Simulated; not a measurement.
# Au hopping on C (001), part 2 of 4

This session takes C and sets out to prepare the clean (001) slab, then find where adsorbed Au comes to rest and the barriers for its hops.

DFT PBE+D3(BJ), scalar-relativistic, plane waves, PAW. Earlier steps stand in the parts before.

## Step 4: Changed: xc pbesol, occupations.method methfessel_paxton, occupations.width 0.001

File input.yaml:

```yaml
crystal:
  lattice:
    - [4.9312517591, 0.0, 0.0]
    - [-2.4656258796, 4.2683435428, 0.0]
    - [0.0, 0.0, 23.7842703309]
  atoms:
    - { symbol: C, position: [0.3333498312, 0.1666996624, 0.3573790527] }
    - { symbol: C, position: [0.3333498312, 0.6666996624, 0.3573790527] }
    - { symbol: C, position: [0.8333498312, 0.1666996624, 0.3573790527] }
    - { symbol: C, position: [0.8333498312, 0.6666996624, 0.3573790527] }
    - { symbol: C, position: [0.6666501688, 0.3333003376, 0.3573790527] }
    - { symbol: C, position: [0.6666501688, 0.8333003376, 0.3573790527] }
    - { symbol: C, position: [0.1666501688, 0.3333003376, 0.3573790527] }
    - { symbol: C, position: [0.1666501688, 0.8333003376, 0.3573790527] }
    - { symbol: C, position: [0.5833498312, 0.1666996624, 0.5] }
    - { symbol: C, position: [0.5833498312, 0.6666996624, 0.5] }
    - { symbol: C, position: [0.0833498312, 0.1666996624, 0.5] }
    - { symbol: C, position: [0.0833498312, 0.6666996624, 0.5] }
    - { symbol: C, position: [0.9166501688, 0.3333003376, 0.5] }
    - { symbol: C, position: [0.9166501688, 0.8333003376, 0.5] }
    - { symbol: C, position: [0.4166501688, 0.3333003376, 0.5] }
    - { symbol: C, position: [0.4166501688, 0.8333003376, 0.5] }
    - { symbol: C, position: [0.8333498312, 0.1666996624, 0.6426209473] }
    - { symbol: C, position: [0.8333498312, 0.6666996624, 0.6426209473] }
    - { symbol: C, position: [0.3333498312, 0.1666996624, 0.6426209473] }
    - { symbol: C, position: [0.3333498312, 0.6666996624, 0.6426209473] }
    - { symbol: C, position: [0.1666501688, 0.3333003376, 0.6426209473] }
    - { symbol: C, position: [0.1666501688, 0.8333003376, 0.6426209473] }
    - { symbol: C, position: [0.6666501688, 0.3333003376, 0.6426209473] }
    - { symbol: C, position: [0.6666501688, 0.8333003376, 0.6426209473] }
basis:
  ecutwfc: 420
kpoints:
  mp_grid: { grid: [6, 6, 1] }
hamiltonian:
  xc: pbesol
  dispersion: d3bj
scf:
  occupations: { method: methfessel_paxton, width: 0.001 }
output:
  forces: true
  eigenvalues: true
efield:
  axis: 3
  dipole_correction: true
  ramp_width: 0.04
```

Started as:

```bash
$ dft run input.yaml --threads 4 --pin off --max-ram 10240MiB --backend cpu --events-out ev --progress --plain --runs-dir out
```

Standard output, cut to the lines that bear on the results:

```text
Warning: RAYON_NUM_THREADS=4 ignored (pool sized by the plan → 4); use --threads N
[...]
Pseudopotentials: kind: paw
Pseudopotential: C, paw, valence charge 4, recommended cutoff 420 eV (normal), C.paw
Functional definition: PBEsol
[...]
Crystal: 24 atoms, lattice volume = 500.618 Å³
Basis set: ecut = 420 eV, 9781 PW (Γ), exchange–correlation on 72×72×320 points (8 copies of the dense FFT grid, shifted against one another)
[...]
  atom   1  C      0.00000000    -0.03361569     0.00887959
  atom   2  C      0.00000000    -0.03361569     0.00887959
  atom   3  C      0.00000000    -0.03361569     0.00887959
  atom   4  C      0.00000000    -0.03361569     0.00887959
  atom   5  C     -0.00000000     0.03361569     0.00887959
  atom   6  C     -0.00000000     0.03361569     0.00887959
  atom   7  C     -0.00000000     0.03361569     0.00887959
  atom   8  C     -0.00000000     0.03361569     0.00887959
[...]
--- Band table (eV; the first three rows and the last of 13) ---
[...]
```

It took 35 s on 4 threads of Intel Xeon at 2.50GHz (Skylake/Cascade Lake), shared host; peak memory 1.1 GiB.

```tsv
run	ending	energy change	gap (eV)	force (eV/Å)	cycles	time
step 3	converged	-	0.00	0.01	-	50 s
variant	converged	not comparable	0.00	0.03	16	35 s
```

A change of functional puts the total energy on another scale; the largest force goes from 0.01 to 0.03 eV/Å. The smearing changed too.

## Step 5: Seeking a minimum near hollow (nearest C)

File input.yaml:

```yaml
crystal:
  lattice:
    - [4.9312517591, 0.0, 0.0]
    - [-2.4656258796, 4.2683435428, 0.0]
    - [0.0, 0.0, 25.7842703309]
  atoms:
    - { symbol: C, position: [0.3333498312, 0.1666996624, 0.3296583495] }
    - { symbol: C, position: [0.3333498312, 0.6666996624, 0.3296583495] }
    - { symbol: C, position: [0.8333498312, 0.1666996624, 0.3296583495] }
    - { symbol: C, position: [0.8333498312, 0.6666996624, 0.3296583495] }
    - { symbol: C, position: [0.6666501688, 0.3333003376, 0.3296583495] }
    - { symbol: C, position: [0.6666501688, 0.8333003376, 0.3296583495] }
    - { symbol: C, position: [0.1666501688, 0.3333003376, 0.3296583495] }
    - { symbol: C, position: [0.1666501688, 0.8333003376, 0.3296583495] }
    - { symbol: C, position: [0.5833498312, 0.1666996624, 0.4612166648] }
    - { symbol: C, position: [0.5833498312, 0.6666996624, 0.4612166648] }
    - { symbol: C, position: [0.0833498312, 0.1666996624, 0.4612166648] }
    - { symbol: C, position: [0.0833498312, 0.6666996624, 0.4612166648] }
    - { symbol: C, position: [0.9166501688, 0.3333003376, 0.4612166648] }
    - { symbol: C, position: [0.9166501688, 0.8333003376, 0.4612166648] }
    - { symbol: C, position: [0.4166501688, 0.3333003376, 0.4612166648] }
    - { symbol: C, position: [0.4166501688, 0.8333003376, 0.4612166648] }
    - { symbol: C, position: [0.8333498312, 0.1666996624, 0.59277498] }
    - { symbol: C, position: [0.8333498312, 0.6666996624, 0.59277498] }
    - { symbol: C, position: [0.3333498312, 0.1666996624, 0.59277498] }
    - { symbol: C, position: [0.3333498312, 0.6666996624, 0.59277498] }
    - { symbol: C, position: [0.1666501688, 0.3333003376, 0.59277498] }
    - { symbol: C, position: [0.1666501688, 0.8333003376, 0.59277498] }
    - { symbol: C, position: [0.6666501688, 0.3333003376, 0.59277498] }
    - { symbol: C, position: [0.6666501688, 0.8333003376, 0.59277498] }
    - { symbol: Au, position: [0.5162672472, 0.5081999023, 0.6563796498], spin: 1.0 }
basis:
  ecutwfc: 420
kpoints:
  mp_grid: { grid: [6, 6, 1] }
hamiltonian:
  xc: pbe
  dispersion: d3bj
scf:
  occupations: { method: gaussian, width: 0.05 }
output:
  forces: true
  eigenvalues: true
  populations: true
  write_density: true
  write_potential: true
  elf: true
  volumetric_format: npy
magnetization:
  spin_polarized: true
relax:
  adjacent_minimum: "off"
  f_tol: 0.02
  max_steps: 70
  constraints: [{ sites: [0, 1, 2, 3, 4, 5, 6, 7] }]
efield:
  axis: 3
  dipole_correction: true
  ramp_width: 0.04
```

Started as:

```bash
$ dft run input.yaml --threads 4 --pin off --max-ram 10240MiB --backend cpu --events-out ev --progress --plain --runs-dir out
```

Standard output:

```text
Warning: RAYON_NUM_THREADS=4 ignored (pool sized by the plan → 4); use --threads N
[... 3 set-up lines as earlier in the session ...]
Pseudopotential: Au, paw, valence charge 19, recommended cutoff 420 eV (normal), Au.paw
[... 5 set-up lines as earlier in the session ...]
Crystal: 25 atoms, lattice volume = 542.714 Å³
Basis set: ecut = 420 eV, 10629 PW (Γ), exchange–correlation on 72×72×360 points (8 copies of the dense FFT grid, shifted against one another)
Bands: 83, of which v1, the nominal top of the filled ones, is band 58 counted from 1 (57 counted from 0)
Symmetry: 1 space group operations
k-points: 20 of 36 (time reversal used)
[... 1 set-up line as earlier in the session ...]
Non-local potential: Au, projectors of the file, l = 0: 3, l = 1: 2, l = 2: 2, l = 3: 1
[... 2 set-up lines as earlier in the session ...]
PAW one-centre angular grid: Au, 590 points (default); XC on 64 Gauss nodes
Starting moments: Σ|m| = 1 μB on 1 of 25 sites
[... 2 set-up lines as earlier in the session ...]
SCF iter   1: F=—  HF=-19187.652318 eV  |F-HF|=—  |Δ(HF+E_count)|=         —  Δρ=5.43e-2 (↑5.43e-2 ↓5.04e-2)  dr2=1.94e2  dr2_m=1.64e-1  M=0.658 μB ∫|m|=0.788 μB  β_m=0.30  ethr=3.10e-3  p=0.000 e·Å  D=2.24e-6 V/Å  ΔV_dip=-0.00 eV  dr2_dipole=5.40e1  V_vac-E_F(+/−)=6.51/6.51 eV  ⟨swp⟩=8.5  Hψ=16982  notcnv=0  defer=315
efield: sawtooth ramp at fractional position 0.9730 (placed from the atoms, in the widest stretch of the axis that holds none; the zero of the levels goes with the place), width 0.0400; the density the first Hamiltonian is built on has a dipole p = 0.000 e·Å; the dipole correction subtracts the counter field D = 2.24e-6 V/Å, which shifts the + side's vacuum level by -0.00 eV against the − side's; the planar-averaged density in the ramp window peaks in size at 2.7e-6 e/Å³
preconditioner: auto → LDOS  [metal: Δε(μ)=0.029 eV  Ē_g=15.453 eV  σ=0.050 eV  W_gap=0.31  n_scr=94 (ndim 8)  ℏωp=16.5 eV  f_vac=0.551  D(μ)=7.64/eV (n_scr^D=42)]
spin=Collinear: LDOS preconditioning applied to the charge; magnetization (m = ρ↑ − ρ↓) channel mixes plain (no charge-response kernel on spin).
SCF iter   2: F=—  HF=-19177.730060 eV  |F-HF|=—  |Δ(HF+E_count)|=    9.92e0  Δρ=3.73e-2 (↑3.73e-2 ↓3.35e-2)  dr2=9.03e1  dr2_m=1.04e-1  M=0.630 μB ∫|m|=0.717 μB  β_m=0.30  ethr=3.10e-3  p=-0.038 e·Å  D=-1.27e-2 V/Å  ΔV_dip=0.33 eV  dr2_dipole=2.31e1  V_vac-E_F(+/−)=5.71/5.39 eV  ⟨swp⟩=2.5  Hψ=6231  notcnv=0  defer=722  κ⁻¹=1.0e0(r=1)
SCF iter   3: F=—  HF=-19170.362601 eV  |F-HF|=—  |Δ(HF+E_count)|=    7.37e0  Δρ=2.16e-2 (↑2.16e-2 ↓1.14e-2)  dr2=8.42e0  dr2_m=2.64e-1  M=0.095 μB ∫|m|=0.207 μB  β_m=0.30  ethr=3.10e-3  p=-0.087 e·Å  D=-2.89e-2 V/Å  ΔV_dip=0.75 eV  dr2_dipole=9.55e-1  V_vac-E_F(+/−)=3.99/3.25 eV  ⟨swp⟩=3.8  Hψ=6725  notcnv=0  defer=704  κ⁻¹=1.3e-2(r=2)
SCF iter   4: F=—  HF=-19169.674417 eV  |F-HF|=—  |Δ(HF+E_count)|=   6.88e-1  Δρ=1.49e-2 (↑1.49e-2 ↓9.52e-3)  dr2=3.18e0  dr2_m=1.53e-1  M=0.056 μB ∫|m|=0.129 μB  β_m=0.30  ethr=3.10e-3  p=-0.115 e·Å  D=-3.84e-2 V/Å  ΔV_dip=0.99 eV  dr2_dipole=5.79e-1  V_vac-E_F(+/−)=4.04/3.05 eV  ⟨swp⟩=2.2  Hψ=4582  notcnv=0  defer=703  κ⁻¹=1.1e-2(r=3)
SCF iter   5: F=—  HF=-19169.476506 eV  |F-HF|=—  |Δ(HF+E_count)|=   1.98e-1  Δρ=9.85e-3 (↑9.85e-3 ↓7.30e-3)  dr2=1.35e0  dr2_m=8.54e-2  M=0.035 μB ∫|m|=0.081 μB  β_m=0.30  ethr=2.76e-3  p=-0.104 e·Å  D=-3.48e-2 V/Å  ΔV_dip=0.90 eV  dr2_dipole=3.40e-1  V_vac-E_F(+/−)=4.12/3.22 eV  ⟨swp⟩=2.1  Hψ=3778  notcnv=0  defer=719  κ⁻¹=7.0e-4(r=4)
SCF iter   6: F=—  HF=-19169.444102 eV  |F-HF|=—  |Δ(HF+E_count)|=   3.24e-2  Δρ=4.54e-3 (↑4.54e-3 ↓2.87e-3)  dr2=3.11e-1  dr2_m=4.20e-2  M=0.092 μB ∫|m|=0.119 μB  β_m=0.30  ethr=1.18e-3  p=-0.058 e·Å  D=-1.94e-2 V/Å  ΔV_dip=0.50 eV  dr2_dipole=3.99e-2  V_vac-E_F(+/−)=4.29/3.79 eV  ⟨swp⟩=3.5  Hψ=4882  notcnv=0  defer=748  κ⁻¹=1.1e-4(r=5)
SCF iter   7: F=—  HF=-19169.437900 eV  |F-HF|=—  |Δ(HF+E_count)|=   6.20e-3  Δρ=3.56e-3 (↑3.56e-3 ↓1.57e-3)  dr2=2.42e-1  dr2_m=2.25e-2  M=0.083 μB ∫|m|=0.101 μB  β_m=0.46  ethr=2.71e-4  p=-0.057 e·Å  D=-1.90e-2 V/Å  ΔV_dip=0.49 eV  dr2_dipole=4.51e-2  V_vac-E_F(+/−)=4.39/3.90 eV  ⟨swp⟩=2.0  Hψ=3271  notcnv=0  defer=764
Mixer restart at iter 7: flushing history
spin-set hold released at iteration 7 (site moments contracting): the magnetisation degrees of freedom join the quasi-Newton model from the next iteration; the mixer history was flushed
SCF iter   8: F=—  HF=-19169.401118 eV  |F-HF|=—  |Δ(HF+E_count)|=   3.68e-2  Δρ=1.57e-3 (↑1.57e-3 ↓1.30e-3)  dr2=4.50e-2  dr2_m=7.32e-3  M=0.111 μB ∫|m|=0.120 μB  β_m=0.39  ethr=2.10e-4  p=-0.020 e·Å  D=-6.76e-3 V/Å  ΔV_dip=0.17 eV  dr2_dipole=1.15e-3  V_vac-E_F(+/−)=4.43/4.25 eV  ⟨swp⟩=2.6  Hψ=3612  notcnv=0  defer=764
density mixer auto → msr1: a metal under ldos (density of states about μ 0.27 of a free-electron gas's, 94 screened modes)
SCF iter   9: F=—  HF=-19169.401613 eV  |F-HF|=—  |Δ(HF+E_count)|=   4.95e-4  Δρ=8.01e-4 (↑7.68e-4 ↓8.01e-4)  dr2=3.07e-2  dr2_m=2.27e-3  M=0.125 μB ∫|m|=0.130 μB  β_m=0.66  ethr=3.91e-5  p=-0.022 e·Å  D=-7.28e-3 V/Å  ΔV_dip=0.19 eV  dr2_dipole=1.64e-2  V_vac-E_F(+/−)=4.47/4.28 eV  ⟨swp⟩=1.9  Hψ=4045  notcnv=0  defer=769
SCF iter  10: F=—  HF=-19169.406464 eV  |F-HF|=—  |Δ(HF+E_count)|=   4.85e-3  Δρ=8.32e-4 (↑4.55e-4 ↓8.32e-4)  dr2=2.81e-2  dr2_m=4.45e-4  M=0.101 μB ∫|m|=0.108 μB  β_m=0.53  ethr=2.67e-5  p=-0.042 e·Å  D=-1.42e-2 V/Å  ΔV_dip=0.36 eV  dr2_dipole=4.86e-3  V_vac-E_F(+/−)=4.59/4.23 eV  ⟨swp⟩=2.0  Hψ=3346  notcnv=0  defer=769
SCF iter  11: F=—  HF=-19169.404787 eV  |F-HF|=—  |Δ(HF+E_count)|=   1.68e-3  Δρ=3.69e-4 (↑3.69e-4 ↓2.69e-4)  dr2=3.26e-2  dr2_m=1.09e-4  M=0.089 μB ∫|m|=0.099 μB  β_m=0.56  ethr=2.44e-5  p=-0.053 e·Å  D=-1.75e-2 V/Å  ΔV_dip=0.45 eV  dr2_dipole=1.61e-2  V_vac-E_F(+/−)=4.63/4.18 eV  ⟨swp⟩=2.0  Hψ=3203  notcnv=0  defer=769
SCF iter  12: F=—  HF=-19169.402996 eV  |F-HF|=—  |Δ(HF+E_count)|=   1.79e-3  Δρ=2.18e-4 (↑2.18e-4 ↓1.20e-4)  dr2=1.14e-2  dr2_m=6.59e-5  M=0.132 μB ∫|m|=0.138 μB  β_m=0.72  ethr=2.44e-5  p=-0.042 e·Å  D=-1.39e-2 V/Å  ΔV_dip=0.36 eV  dr2_dipole=7.79e-3  V_vac-E_F(+/−)=4.62/4.26 eV  ⟨swp⟩=1.4  Hψ=2566  notcnv=0  defer=769
SCF iter  13: F=—  HF=-19169.402584 eV  |F-HF|=—  |Δ(HF+E_count)|=   4.12e-4  Δρ=7.79e-5 (↑7.79e-5 ↓4.90e-5)  dr2=1.20e-3  dr2_m=8.03e-6  M=0.124 μB ∫|m|=0.131 μB  β_m=0.79  ethr=9.95e-6  p=-0.048 e·Å  D=-1.60e-2 V/Å  ΔV_dip=0.41 eV  dr2_dipole=8.00e-4  V_vac-E_F(+/−)=4.65/4.24 eV  ⟨swp⟩=1.5  Hψ=3886  notcnv=0  defer=758
SCF iter  14: F=—  HF=-19169.402356 eV  |F-HF|=—  |Δ(HF+E_count)|=   2.28e-4  Δρ=3.58e-5 (↑3.58e-5 ↓2.07e-5)  dr2=1.33e-4  dr2_m=1.46e-6  M=0.117 μB ∫|m|=0.125 μB  β_m=0.64  ethr=1.05e-6  p=-0.052 e·Å  D=-1.74e-2 V/Å  ΔV_dip=0.45 eV  dr2_dipole=5.34e-5  V_vac-E_F(+/−)=4.68/4.23 eV  ⟨swp⟩=1.9  Hψ=3360  notcnv=0  defer=758
SCF iter  15: F=—  HF=-19169.402358 eV  |F-HF|=—  |Δ(HF+E_count)|=   1.99e-6  Δρ=4.30e-5 (↑4.30e-5 ↓1.76e-5)  dr2=3.15e-4  dr2_m=2.45e-6  M=0.116 μB ∫|m|=0.124 μB  β_m=0.66  ethr=1.16e-7  p=-0.053 e·Å  D=-1.76e-2 V/Å  ΔV_dip=0.45 eV  dr2_dipole=1.82e-4  V_vac-E_F(+/−)=4.68/4.23 eV  ⟨swp⟩=1.9  Hψ=3712  notcnv=0  defer=758  recentre
SCF iter  16: F=—  HF=-19169.402349 eV  |F-HF|=—  |Δ(HF+E_count)|=   9.03e-6  Δρ=1.03e-5 (↑1.03e-5 ↓6.64e-6)  dr2=1.06e-5  dr2_m=6.07e-8  M=0.119 μB ∫|m|=0.126 μB  β_m=0.63  ethr=1.16e-7  p=-0.052 e·Å  D=-1.74e-2 V/Å  ΔV_dip=0.45 eV  dr2_dipole=4.08e-6  V_vac-E_F(+/−)=4.68/4.23 eV  ⟨swp⟩=1.0  Hψ=2562  notcnv=0  defer=758
SCF iter  17: F=-19169.402349 eV  HF=-19169.402349 eV  |F-HF|=1.69e-7  |Δ(HF+E_count)|=   3.03e-7  Δρ=2.16e-6 (↑2.16e-6 ↓2.05e-6)  dr2=5.64e-8  dr2_m=1.11e-8  M=0.119 μB ∫|m|=0.127 μB  ethr=8.70e-9  p=-0.052 e·Å  D=-1.75e-2 V/Å  ΔV_dip=0.45 eV  dr2_dipole=1.09e-8  V_vac-E_F(+/−)=4.68/4.23 eV  ⟨swp⟩=44.1  Hψ=45789  notcnv=0
SCF 1 converged in 17 iterations: F = -19169.402349 eV  dr2 = 5.64e-8
relax step   1: F+E_penalty+E_count = -19169.40234892 eV  Δ(F+E_penalty+E_count) = +0.000e0 eV  max|allowed force component| = 9.169e0 eV/Å  Δτ_max = 0.0000 Å  (17 SCF iters, dr2 threshold 1.00e-5 eV, accepted)
[... from here on, the SCF cycles and remarks between the steps are left out, and one step in 2 is shown ...]
relax step   2: F+E_penalty+E_count = -19170.86186736 eV  Δ(F+E_penalty+E_count) = -1.460e0 eV  max|allowed force component| = 4.466e0 eV/Å  Δτ_max = 0.1961 Å  (10 SCF iters, dr2 threshold 1.00e-4 eV, accepted)
relax step   4: F+E_penalty+E_count = -19171.94213430 eV  Δ(F+E_penalty+E_count) = -3.785e-1 eV  max|allowed force component| = 1.325e0 eV/Å  Δτ_max = 0.1949 Å  (12 SCF iters, dr2 threshold 1.00e-4 eV, accepted)
relax step   6: F+E_penalty+E_count = -19172.24173038 eV  Δ(F+E_penalty+E_count) = -9.035e-2 eV  max|allowed force component| = 2.651e-1 eV/Å  Δτ_max = 0.1974 Å  (7 SCF iters, dr2 threshold 9.81e-5 eV, accepted)
relax step   8: F+E_penalty+E_count = -19172.27682733 eV  Δ(F+E_penalty+E_count) = -4.923e-3 eV  max|allowed force component| = 2.631e-2 eV/Å  Δτ_max = 0.1993 Å  (13 SCF iters, accepted)
[... 1 line left out ...]
efield: sawtooth ramp at fractional position 0.9730 (handed on by an earlier solve), width 0.0400; the density the first Hamiltonian is built on has a dipole p = -0.172 e·Å; the dipole correction subtracts the counter field D = -5.72e-2 V/Å, which shifts the + side's vacuum level by +1.47 eV against the − side's; the planar-averaged density in the ramp window peaks in size at 3.3e-6 e/Å³
[... 1 line left out ...]
spin=Collinear: Resta preconditioning applied to the charge; magnetization (m = ρ↑ − ρ↓) channel mixes plain (no charge-response kernel on spin).
[... 1 line left out ...]
density mixer auto → broyden: gapped, with many states about μ (density of states about μ 0.31 of a free-electron gas's, 94 screened modes)
[... 9 lines left out ...]
Step cancelled. What follows is not a result of the run: it is the report of the last solve that finished, which converged after 13 SCF iterations.
Magnetization: 0.0000 μB (57.5000 up, 57.5000 down)
Absolute magnetization: 0.0000 μB (∫|ρ↑−ρ↓|, with the PAW one-centre terms)
Spin contamination: 0.0000 ħ² per cell (⟨S²⟩ above its minimum at these occupations)
Per-site moments (μB) at R_I (Å): [(-2.3361970650632676e-9, 0.5870134277633833), (-2.195674444112021e-9, 0.5870134277633834), (-2.2627563136501082e-9, 0.5870134277633833), (-1.7406994758339437e-9, 0.5870134277633834), (2.335946237245992e-8, 0.5870134277633834), (2.284941948462922e-8, 0.5870134277633833), (2.3097104785112948e-8, 0.5870134277633834), (2.2871159668725836e-8, 0.5870134277633833), (3.3558538484801538e-9, 0.5869436931704346), (1.0187074145146877e-8, 0.5869716965282603), (6.997957440671847e-10, 0.5869434436615438), (5.162293223917805e-10, 0.5869380079848958), (-7.083724633845935e-9, 0.5869380079848958), (-2.8770377016378212e-9, 0.5869434436615438), (1.8161610563153894e-10, 0.5869716965282603), (-6.452250778880722e-9, 0.5869436931704346), (-1.0386546137234376e-7, 0.586579456706887), (1.0628120282395981e-7, 0.5866589238017047), (5.574918400824171e-8, 0.5866419251164735), (6.182847868865654e-8, 0.5866356399935321), (7.827130048373648e-8, 0.586763137919), (-7.336701322865756e-8, 0.5866356399935321), (1.2091001982382094e-7, 0.586579456706887), (1.1055572243053699e-7, 0.5865835831604538), (1.1277280795783132e-5, 1.3500544139201491)]
Free energy (F): -19172.276827 eV
Harris-Foulkes:  -19172.276827 eV  (|F-HF|=2.26e-10)
Internal energy: -19172.273194 eV  (E = F + TS)
E sigma→0 (E₀):  -19172.275011 eV
Entropy (-TS):   -0.003633 eV (-0.145 meV/atom)
Fermi energy:    0.446228 eV
Dipole field:    D = -0.057193 V/Å  (p = -0.171535 e·Å, saw-weighted, corrected)
Work function:   Φ+ = 5.7050 eV   Φ− = 4.2303 eV
Levels:          The Fermi level and band energies are counted from a zero that moves with the ramp; work functions are not
--- Per-component energies (eV) ---
  E_band       = -1370.499959
  E_kinetic    = 2788.231412
  E_local      = -76368.138948  (includes V_loc(G=0)·N_el)
  E_nonlocal   = 732.161147
  E_hartree    = 36850.738299
  E_xc         = -1376.580703
  E_vxc        = -1696.500551  (∫ρ·V_xc dr)
  E_paw        = -12093.455283  (= ΣΔE_a)
  E_vpaw       = -529.141443  (= ΣTr[D̂ρ^β])
  E_aug_tail   = 0.001634  (compensation charges beyond the density's cutoff)
  E_efield     = 0.004905  (sawtooth field / dipole correction)
  E_vefield    = 1.409064  (∫n·V_field dr)
  E_ewald      = 30298.245869
  E_disp       = -3.481526  (pairwise vdW)
  E_smearing   = -0.003633  (= −TS)
  E_closure    = 0.000000  (closes the sum)
  Σ components = -19172.276827   (vs F -19172.276827, Δ=0.00e0)
--- Forces (eV/Å), atoms counted from 1 ---
  atom   1  C     -0.00173131    -0.03540235    -0.00566559
  atom   2  C     -0.00172976    -0.03536511    -0.00560885
  atom   3  C     -0.00171385    -0.03537629    -0.00565591
  atom   4  C     -0.00169437    -0.03532337    -0.00554183
  atom   5  C      0.00158189     0.03539201    -0.00570405
  atom   6  C      0.00154652     0.03550884    -0.00575128
  atom   7  C      0.00156813     0.03544363    -0.00575282
  atom   8  C      0.00158162     0.03548767    -0.00577124
  atom   9  C     -0.00004546     0.00434499    -0.00199499
  atom  10  C     -0.00011371     0.00442290    -0.00177133
  atom  11  C     -0.00010141     0.00422318    -0.00193858
  atom  12  C     -0.00039509     0.00492644    -0.00078257
  atom  13  C     -0.00048249    -0.00461476    -0.00008990
  atom  14  C     -0.00016428    -0.00411501    -0.00132801
  atom  15  C     -0.00017936    -0.00405919    -0.00091339
  atom  16  C     -0.00013564    -0.00392865    -0.00128032
  atom  17  C     -0.00379604    -0.00106244    -0.00049516
  atom  18  C     -0.00466966    -0.00283049     0.01397389
  atom  19  C      0.00666019    -0.00302587     0.01236065
  atom  20  C      0.00037458     0.00741331     0.01162453
  atom  21  C     -0.00491617    -0.00305541     0.01128082
  atom  22  C     -0.00380762    -0.00437062     0.00104652
  atom  23  C      0.00129098     0.00495946     0.01567591
  atom  24  C      0.00501037    -0.00317202     0.01639455
  atom  25  Au     0.00606211     0.00357928    -0.02631116
  max |Σ_I F_I| component: 1.74e-7 eV/Å
--- Band table (eV; the first three rows and the last of 40) ---
[... 4 lines left out ...]
End of that report.
Error: SIGTERM received: cancelled by the caller after 11 completed SCF iterations
```

Run time: 23 min. Hardware: 4 threads of Intel Xeon at 2.50GHz (Skylake/Cascade Lake), shared host.

Time ran out before the run ended; nothing from it is used below.

(Part 2 of 4 ends here.)
